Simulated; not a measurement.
**Ti2W3: a closer look at a trial structure**

The task, for Ti2W3: compute bands, density of states and charges, tighten the relaxation and test it by its phonons.

Computed with an electronic-structure code (DFT PBE, scalar-relativistic, plane waves, PAW, unless a step's input says otherwise).

1 further run of the same task is left out (set aside as unsound or not needed). Runs told in other sessions of the task aren't counted.

## (1) The structure to begin with

It takes space group Fmmm (No. 69, orthorhombic). Conventional cell: a = 3.177 Å, b = 4.537 Å, c = 22.448 Å, α = 90.00°, β = 90.00°, γ = 90.00°. Ti (site symmetry mm2) is surrounded by 4 W at 2.75 to 2.77 Å and 4 Ti at 2.77 Å. W (site symmetry mm2) has 6 W at 2.72 to 2.77 Å and 2 Ti at 2.77 Å in its first shell of neighbours. Around W (site symmetry mmm) lie 4 Ti at 2.75 Å and 4 W at 2.77 Å.

As a file:

```cif
data_structure
_symmetry_space_group_name_H-M 'P 1'
_symmetry_Int_Tables_number 1
_cell_length_a 11.4509
_cell_length_b 11.3358
_cell_length_c 2.7695
_cell_angle_alpha 85.390
_cell_angle_beta 80.660
_cell_angle_gamma 13.950
_cell_volume 80.90
loop_
_atom_site_label
_atom_site_type_symbol
_atom_site_fract_x
_atom_site_fract_y
_atom_site_fract_z
_atom_site_occupancy
Ti1 Ti 0.90016 0.90016 0.09984 1
Ti2 Ti 0.09984 0.09984 0.90016 1
W1 W 0.70077 0.70077 0.29923 1
W2 W 0.29923 0.29923 0.70077 1
W3 W 0.50000 0.50000 0.50000 1
```

The cell was relaxed beforehand at this level, from a generated guess; it needn't be the stable form of this composition. At a tolerance of 0.05 Å it has space group Fmmm (No. 69); it has 16.18 Å³/atom, an uncorrected energy of -0.02 eV/atom over the elements.

## (2) Static run: bands, density of states and charges

Contents of input.yaml:

```yaml
crystal:
  lattice:
    - [0.0, 2.2686421723, 11.223892447]
    - [1.5885522073, 0.0, 11.223892447]
    - [1.5885522073, 2.2686421723, 0.0]
  atoms:
    - { symbol: Ti, position: [0.9001635906, 0.9001635906, 0.0998364094] }
    - { symbol: Ti, position: [0.0998364094, 0.0998364094, 0.9001635906] }
    - { symbol: W, position: [0.7007679143, 0.7007679143, 0.2992320857] }
    - { symbol: W, position: [0.2992320857, 0.2992320857, 0.7007679143] }
    - { symbol: W, position: [0.5, 0.5, 0.5] }
basis:
  ecutwfc: 420
kpoints:
  mp_grid: { grid: [14, 14, 14] }
  band_path:
    path:
      - [[0.0, 0.0, 0.0], [0.5, 0.0, 0.5], [1.0, 0.5, 0.5], [0.5, 0.5, 0.0], [0.0, 0.0, 0.0], [0.0, 0.37758547, 0.37758547]]
      - [[1.0, 0.62241453, 0.62241453], [1.0, 0.5, 0.5]]
      - [[0.5, 0.0, 0.5], [0.5, 0.13243034, 0.63243034]]
      - [[0.5, 0.86756966, 0.36756966], [0.5, 0.5, 0.0]]
    npoints: 14
hamiltonian:
  xc: pbe
scf:
  occupations: { method: gaussian, width: 0.1 }
  n_extra_bands: 12
output:
  forces: true
  stress: true
  eigenvalues: true
  populations: true
  dos: { projected: true, de: 0.02, nscf_kmesh: { grid: [17, 17, 17] } }
  bader: true
  write_density: true
  write_potential: true
  elf: true
  volumetric_format: npy
```

Run with:

```bash
$ dft run input.yaml --threads 4 --pin off --max-ram 8192MiB --backend cpu --events-out ev --progress --plain --runs-dir out
```

The log of the run:

```text
Warning: RAYON_NUM_THREADS=4 ignored (pool sized by the plan → 4); use --threads N
basis.fft_grid_basis auto: the FFT boxes are laid along the combinations [[1, -1, 0], [0, 1, 0], [0, 0, 1]] of the cell's own vectors, 2.770, 11.336 and 2.770 Å long. The dense box has 20×80×20 points. Along the cell's own vectors, as sized, it would have 80×80×20, 4.00 times as many. basis.fft_grid_basis: typed keeps the cell's own vectors: state it where this run's energies or levels are differenced outside the engine with another run's, or held beside a run that keeps those vectors. Those combinations have planes normal to reciprocal vector 3, as the cell's own vectors have. Each planar average written beside output.write_density, output.write_potential has a row for each plane of the box: 20. The volumetric files lie along those combinations, not along the cell's own vectors: a cube or XSF file states them, and fields.json those of NumPy files.
scf.n_extra_bands = 12 over 33 filled bands (N_el = 66.0): the run solves 45 bands
Engine: dft, x86_64-unknown-linux-gnu
Pseudopotentials: kind: paw
Pseudopotential: Ti, paw, valence charge 12, recommended cutoff 420 eV (normal), Ti.paw
Pseudopotential: W, paw, valence charge 14, recommended cutoff 420 eV (normal), W.paw
Functional definition: PBE
  parameter kappa = 0.804
  parameter beta = 0.06672455060314922
  exchange = pbe_x(kappa = kappa, mu = beta*pi^2/3)
  correlation = pbe_c(beta = beta)
Crystal: 5 atoms, lattice volume = 80.899 Å³
Basis set: ecut = 420 eV, 1607 PW (Γ), FFT grids on a1−a2, a2, a3, exchange–correlation on 40×160×40 points (8 copies of the dense FFT grid, shifted against one another)
Bands: 45, of which v1, the nominal top of the filled ones, is band 33 counted from 1 (32 counted from 0)
Symmetry: 8 space group operations
Space group: Fmmm (ITA 69), of the structure as read, at distance tolerance 4.3e-5 Å
k-points: 428 of 2744
Non-local potential: Ti, projectors of the file, l = 0: 3, l = 1: 2, l = 2: 3, l = 3: 1
Non-local potential: W, projectors of the file, l = 0: 3, l = 1: 2, l = 2: 2, l = 3: 1
PAW form: soft (Blöchl's): semilocal exchange-correlation on the pseudo side does not see the compensation charge
PAW one-centre angular grid: Ti, 590 points (default); XC on 64 Gauss nodes
PAW one-centre angular grid: W, 590 points (default); XC on 64 Gauss nodes
Initial density: superposition of atomic densities (neutral atoms: chi_scale 0, normalization atom), corrected by the library's trained network
Initial wavefunctions: pseudopotential atomic-orbital guess
Functional: x = pbe(κ = 0.804, μ = 0.2195149727645171), c = pbe(β = 0.06672455060314922)
SCF iter   1: F=—  HF=-36153.931092 eV  |F-HF|=—  |Δ(HF+E_count)|=         —  Δρ=7.78e-3  dr2=4.24e-1  ethr=1.77e-3  ⟨swp⟩=4.7  Hψ=69355  notcnv=0  defer=7
preconditioner: auto → Kerker (q_TF=auto, 2.637 Å⁻¹)  [metal: Δε(μ)=0.000 eV  Ē_g=4.869 eV  σ=0.100 eV  W_gap=0.00  n_scr=24 (ndim 8)  ℏωp=21.1 eV  f_vac=0.000  D(μ)=5.89/eV (n_scr^D=70)]
SCF iter   2: F=—  HF=-36153.916468 eV  |F-HF|=—  |Δ(HF+E_count)|=   1.46e-2  Δρ=4.19e-3  dr2=1.49e-1  ethr=6.42e-4  ⟨swp⟩=1.0  Hψ=22684  notcnv=0  defer=73
SCF iter   3: F=—  HF=-36153.909414 eV  |F-HF|=—  |Δ(HF+E_count)|=   7.05e-3  Δρ=5.48e-4  dr2=1.41e-3  ethr=2.26e-4  ⟨swp⟩=1.1  Hψ=17244  notcnv=0  defer=73
SCF iter   4: F=—  HF=-36153.909266 eV  |F-HF|=—  |Δ(HF+E_count)|=   1.48e-4  Δρ=1.11e-4  dr2=4.23e-5  ethr=2.14e-6  ⟨swp⟩=1.0  Hψ=17220  notcnv=0  defer=73
SCF iter   5: F=—  HF=-36153.909214 eV  |F-HF|=—  |Δ(HF+E_count)|=   5.24e-5  Δρ=3.12e-5  dr2=1.18e-6  ethr=6.41e-8  ⟨swp⟩=1.9  Hψ=20756  notcnv=0  defer=106
SCF iter   6: F=-36153.909214 eV  HF=-36153.909214 eV  |F-HF|=1.70e-8  |Δ(HF+E_count)|=   1.04e-7  Δρ=5.23e-6  dr2=2.97e-8  ethr=1.52e-10  ⟨swp⟩=13.1  Hψ=123694  notcnv=0
SCF 1 converged in 6 iterations: F = -36153.909214 eV  dr2 = 2.97e-8
NSCF: frozen V_eff on 116 k-points
NSCF: frozen V_eff on 729 k-points
SCF converged after 6 iterations
Free energy (F): -36153.909214 eV
Harris-Foulkes:  -36153.909214 eV  (|F-HF|=1.70e-8)
Internal energy: -36153.880037 eV  (E = F + TS)
E sigma→0 (E₀):  -36153.894625 eV
Entropy (-TS):   -0.029177 eV (-5.835 meV/atom)
Fermi energy:    18.545983 eV
--- Per-component energies (eV) ---
  E_band       = -568.262620
  E_kinetic    = 1894.996459
  E_local      = -3446.047105  (includes V_loc(G=0)·N_el)
  E_nonlocal   = 18.460770
  E_hartree    = 1320.747084
  E_xc         = -995.736799
  E_vxc        = -960.388558  (∫ρ·V_xc dr)
  E_paw        = -27782.773754  (= ΣΔE_a)
  E_vpaw       = -716.779876  (= ΣTr[D̂ρ^β])
  E_aug_tail   = 0.000065  (compensation charges beyond the density's cutoff)
  E_ewald      = -7163.526758
  E_smearing   = -0.029177  (= −TS)
  E_closure    = -0.000000  (closes the sum)
  Σ components = -36153.909214   (vs F -36153.909214, Δ=0.00e0)
--- Forces (eV/Å), atoms counted from 1 ---
  atom   1  Ti     0.00000000     0.00000000    -0.00013613
  atom   2  Ti     0.00000000     0.00000000     0.00013613
  atom   3  W      0.00000000     0.00000000     0.00278597
  atom   4  W      0.00000000     0.00000000    -0.00278597
  atom   5  W      0.00000000     0.00000000    -0.00000000
  max |Σ_I F_I| component: 5.05e-29 eV/Å
--- Stress (GPa, compression-positive) ---
       -0.010485       0.000000       0.000000
        0.000000      -0.033352       0.000000
        0.000000       0.000000      -0.022919
  P = ⅓ Tr σ = -0.0223 GPa (-0.223 kbar)
--- Band table (eV; the first three rows and the last of 428) ---
  k-point 0: bands = ["-54.9586", "-54.8857", "-54.7293", "-37.7231", "-37.7223", "-19.5504", "-19.0374", "-18.9491", "-18.8785", "-18.7170", "-18.6549", "-18.6538", "-18.6364", "-18.4624", "-13.9553", "-13.9144", "-13.7347", "-13.7300", "-13.6440", "-13.6439", "10.4236", "11.6777", "12.4916", "14.3393", "14.6519", "16.0977", "16.7569", "17.3219", "17.7653", "18.5570", "18.5892", "18.7755", "18.8833", "19.1484", "19.2164", "19.2369", "19.9116", "20.4604", "20.6442", "20.8602", "21.2994", "21.3782", "21.4424", "21.4607", "21.5451"]
  k-point 1: bands = ["-54.9548", "-54.8837", "-54.7263", "-37.7189", "-37.7181", "-19.5409", "-19.0330", "-18.9957", "-18.8539", "-18.7447", "-18.6771", "-18.6733", "-18.6610", "-18.4850", "-13.9500", "-13.9126", "-13.7509", "-13.7477", "-13.6585", "-13.6584", "10.5981", "11.8396", "12.6616", "14.4474", "14.7856", "16.1253", "16.7845", "17.3250", "17.7118", "18.1970", "18.6383", "18.7501", "18.8122", "18.9338", "18.9740", "19.2493", "20.1985", "20.5381", "20.6302", "20.7237", "21.2233", "21.3059", "21.3643", "21.4695", "21.6361"]
  k-point 2: bands = ["-54.9438", "-54.8780", "-54.7180", "-37.7069", "-37.7063", "-19.5156", "-19.1022", "-19.0137", "-18.8521", "-18.8309", "-18.7532", "-18.7268", "-18.6913", "-18.5237", "-13.9357", "-13.9078", "-13.8159", "-13.8146", "-13.6801", "-13.6796", "11.0945", "12.2858", "13.1178", "14.7431", "15.1481", "16.1797", "16.8335", "17.2383", "17.5888", "17.7170", "18.1577", "18.3015", "18.6563", "18.8074", "18.8422", "19.4973", "20.4573", "20.5952", "20.6988", "21.0797", "21.0888", "21.1174", "21.2025", "21.5233", "21.7323"]
  k-point 427: bands = ["-54.9586", "-54.8857", "-54.7293", "-37.7231", "-37.7223", "-19.5507", "-19.0357", "-18.9491", "-18.8799", "-18.7170", "-18.6549", "-18.6538", "-18.6364", "-18.4624", "-13.9522", "-13.9174", "-13.7346", "-13.7302", "-13.6440", "-13.6439", "10.5324", "11.3506", "12.7353", "14.4351", "14.6400", "16.0907", "16.7953", "17.2738", "17.6821", "17.9664", "18.7125", "18.9469", "18.9717", "18.9915", "19.1442", "19.3114", "19.9515", "20.9091", "20.9158", "21.1688", "21.2064", "21.3543", "21.4382", "21.5455", "21.6128"]
--- Löwdin populations: 5 sites ---
  site symbol       q [e]
     0     Ti     11.7588
     1     Ti     11.7588
     2      W     13.9262
     3      W     13.9262
     4      W     14.0321
  spilling = 0.009060 (of n_electrons = 66.000000)
--- Bader charges: 5 sites ---
  site symbol  charge [e]  shift [e]
     0     Ti      0.8918     0.0030
     1     Ti      0.8918     0.0030
     2      W     -0.4476     0.0014
     3      W     -0.4476     0.0014
     4      W     -0.8884     0.0031
  estimated error of the sums over rays = 5.1e-4 e
```

It took 1.8 min on 4 threads of Intel Xeon at 2.50GHz (Skylake/Cascade Lake), shared host; peak memory 1.9 GiB.

By site:

| atom | Löwdin electrons | Bader charge (e) | Bader volume (Å³) |
| --- | --- | --- | --- |
| Ti1 | 11.76 | +0.89 | 11.5 |
| Ti2 | 11.76 | +0.89 | 11.5 |
| W3 | 13.93 | -0.45 | 18.5 |
| W4 | 13.93 | -0.45 | 18.5 |
| W5 | 14.03 | -0.89 | 20.8 |

The Löwdin counts miss 0.60 of the 66 electrons, which the atomic orbitals do not span, so they are no charges.

From bands.tsv, the levels nearest the Fermi level at the path's corners, in eV from the Fermi level:

| point | band 29 | band 30 | band 31 | band 32 | band 33 | band 34 | band 35 | band 36 |
| --- | --- | --- | --- | --- | --- | --- | --- | --- |
| Γ | -0.78 | 0.01 | 0.04 | 0.23 | 0.34 | 0.60 | 0.67 | 0.69 |
| Y | -1.78 | -0.88 | -0.63 | 0.32 | 1.08 | 1.22 | 1.58 | 2.93 |
| T | -1.92 | -1.10 | 0.17 | 0.23 | 1.52 | 1.74 | 1.80 | 1.91 |
| Z | -0.86 | -0.58 | 0.17 | 0.40 | 0.43 | 0.45 | 0.60 | 0.77 |
| Γ | -0.78 | 0.01 | 0.04 | 0.23 | 0.34 | 0.60 | 0.67 | 0.69 |
| Σ0 | -1.83 | -1.59 | -0.64 | -0.54 | -0.52 | -0.47 | 2.65 | 2.79 |
| U0 | -1.83 | -1.59 | -0.64 | -0.54 | -0.52 | -0.47 | 2.65 | 2.79 |
| T | -1.92 | -1.10 | 0.17 | 0.23 | 1.52 | 1.74 | 1.80 | 1.91 |
| Y | -1.78 | -0.88 | -0.63 | 0.32 | 1.08 | 1.22 | 1.58 | 2.93 |
| C0 | -1.72 | -1.62 | -1.22 | -1.14 | -0.33 | 1.06 | 1.17 | 2.53 |
| A0 | -1.72 | -1.62 | -1.22 | -1.14 | -0.33 | 1.06 | 1.17 | 2.53 |
| Z | -0.86 | -0.58 | 0.17 | 0.40 | 0.43 | 0.45 | 0.60 | 0.77 |

States per cell in windows of 1 eV, from dos.tsv and pdos.tsv (zero at the Fermi level):

```
from  to  total  Ti 4s  Ti 3d  W 6s  W 5d
  -8  -7   0.22   0.03   0.00  0.16  0.00
  -7  -6   0.48   0.09   0.01  0.31  0.03
  -6  -5   0.93   0.14   0.03  0.49  0.21
  -5  -4   2.67   0.22   0.18  0.65  1.53
  -4  -3   3.89   0.48   0.46  0.30  2.54
  -3  -2   4.67   0.21   0.83  0.16  3.37
  -2  -1   6.57   0.10   1.57  0.21  4.44
  -1   0   6.48   0.21   2.76  0.25  2.85
   0   1   3.69   0.12   1.91  0.10  1.19
   1   2   3.53   0.03   1.55  0.04  1.79
```

The solved bands begin to run out at 2.9 eV, so nothing above is shown.

A further 40 or so states lie below the table's range.

The maps below are laid out on this run's own conventional cell (a, b, c = 3.177, 4.537, 22.448 Å).

Density in a lattice plane of the grid's cell (edges 3.18 and 22.45 Å, at 0.000 of the third edge), which holds Ti and W.

Values in e/Å³, 12 rows by 6 columns:
```
7.58 2.90 0.28 0.21 0.28 2.90
0.24 0.31 0.98 2.07 0.98 0.31
0.54 0.47 0.47 0.54 0.47 0.47
2.07 0.98 0.31 0.24 0.31 0.98
0.21 0.28 2.90 7.58 2.90 0.28
3.57 4.23 0.52 0.26 0.52 4.23
0.21 0.28 2.90 7.58 2.90 0.28
2.07 0.98 0.31 0.24 0.31 0.98
0.54 0.47 0.47 0.54 0.47 0.47
0.24 0.31 0.98 2.07 0.98 0.31
7.58 2.90 0.28 0.21 0.28 2.90
0.26 0.52 4.23 3.57 4.23 0.52
```
Columns run along the first of these edges and rows up along the second, over one cell in 6 and 12 even steps from the bottom left corner. Atoms in the plane (fractional): Ti at (0.00, 0.90), Ti at (0.50, 0.40), Ti at (0.00, 0.10), Ti at (0.50, 0.60), W at (0.00, 0.70), W at (0.50, 0.20), W at (0.00, 0.30), W at (0.50, 0.80), W at (0.00, 0.50), W at (0.50, 0.00).

ELF in the same plane.

Values, 12 rows by 6 columns:
```
0.41 0.59 0.15 0.46 0.15 0.58
0.42 0.29 0.39 0.60 0.40 0.29
0.27 0.35 0.35 0.27 0.35 0.35
0.60 0.39 0.29 0.42 0.29 0.40
0.46 0.15 0.59 0.41 0.58 0.15
0.00 0.65 0.18 0.40 0.18 0.65
0.46 0.15 0.58 0.41 0.59 0.15
0.60 0.40 0.29 0.42 0.29 0.39
0.27 0.35 0.35 0.27 0.35 0.35
0.42 0.29 0.40 0.60 0.39 0.29
0.41 0.58 0.15 0.46 0.15 0.59
0.40 0.18 0.65 0.00 0.65 0.18
```
Columns run along the first of these edges and rows up along the second, over one cell in 6 and 12 even steps from the bottom left corner. Atoms in the plane (fractional): Ti at (0.00, 0.90), Ti at (0.50, 0.40), Ti at (0.00, 0.10), Ti at (0.50, 0.60), W at (0.00, 0.70), W at (0.50, 0.20), W at (0.00, 0.30), W at (0.50, 0.80), W at (0.00, 0.50), W at (0.50, 0.00).

Both are smooth fields of the valence electrons: close to the nuclei they are not physical.

Maxima of ELF outside the ion cores: 0.59 between the atoms, 1.7 Å from Ti.

## (3) Variant: xc pbesol, scf.algorithm direct_min, ecutwfc left out

Contents of input.yaml:

```yaml
crystal:
  lattice:
    - [0.0, 2.2686421723, 11.223892447]
    - [1.5885522073, 0.0, 11.223892447]
    - [1.5885522073, 2.2686421723, 0.0]
  atoms:
    - { symbol: Ti, position: [0.9001635906, 0.9001635906, 0.0998364094] }
    - { symbol: Ti, position: [0.0998364094, 0.0998364094, 0.9001635906] }
    - { symbol: W, position: [0.7007679143, 0.7007679143, 0.2992320857] }
    - { symbol: W, position: [0.2992320857, 0.2992320857, 0.7007679143] }
    - { symbol: W, position: [0.5, 0.5, 0.5] }
kpoints:
  mp_grid: { grid: [14, 14, 14] }
hamiltonian:
  xc: pbesol
scf:
  occupations: { method: gaussian, width: 0.1 }
  algorithm: direct_min
output:
  forces: true
  eigenvalues: true
  stress: true
```

Run with:

```bash
$ dft run input.yaml --threads 4 --pin off --max-ram 8192MiB --backend cpu --events-out ev --progress --plain --runs-dir out
```

The log of the run, cut to the lines that bear on the results:

```text
Warning: RAYON_NUM_THREADS=4 ignored (pool sized by the plan → 4); use --threads N
[...]
[... 3 set-up lines as earlier in the session ...]
Functional definition: PBEsol
[...]
Crystal: 5 atoms, lattice volume = 80.899 Å³
[...]
  atom   2  Ti     0.00000000     0.00000000    -0.00938000
  atom   3  W      0.00000000     0.00000000     0.11165071
  atom   4  W      0.00000000     0.00000000    -0.11165071
  atom   5  W      0.00000000     0.00000000    -0.00000000
[...]
--- Stress (GPa, compression-positive) ---
       -7.112801       0.000000       0.000000
        0.000000      -7.069862       0.000000
        0.000000       0.000000      -7.009645
  P = ⅓ Tr σ = -7.0641 GPa (-70.641 kbar)
--- Band table (eV; the first three rows and the last of 428) ---
[...]
```

Run time: 3.3 min. Hardware: 4 threads of Intel Xeon at 2.50GHz (Skylake/Cascade Lake), shared host; peak memory 3.4 GiB.

| run | ending | energy change | pressure (GPa) | gap (eV) | force (eV/Å) | cycles | time |
| --- | --- | --- | --- | --- | --- | --- | --- |
| step 2 | converged | - | 0.0 | 0.00 | 0.00 | 6 | 1.8 min |
| variant | converged | not comparable | -7.1 | 0.00 | 0.11 | 8 | 3.3 min |

A change of functional puts the total energy on another scale; the pressure goes from 0.0 to -7.1 GPa and the largest force goes from 0.00 to 0.11 eV/Å. At this fixed cell a lower pressure means that this functional prefers a smaller volume than the reference.

(Part 1 of 3 ends here.)
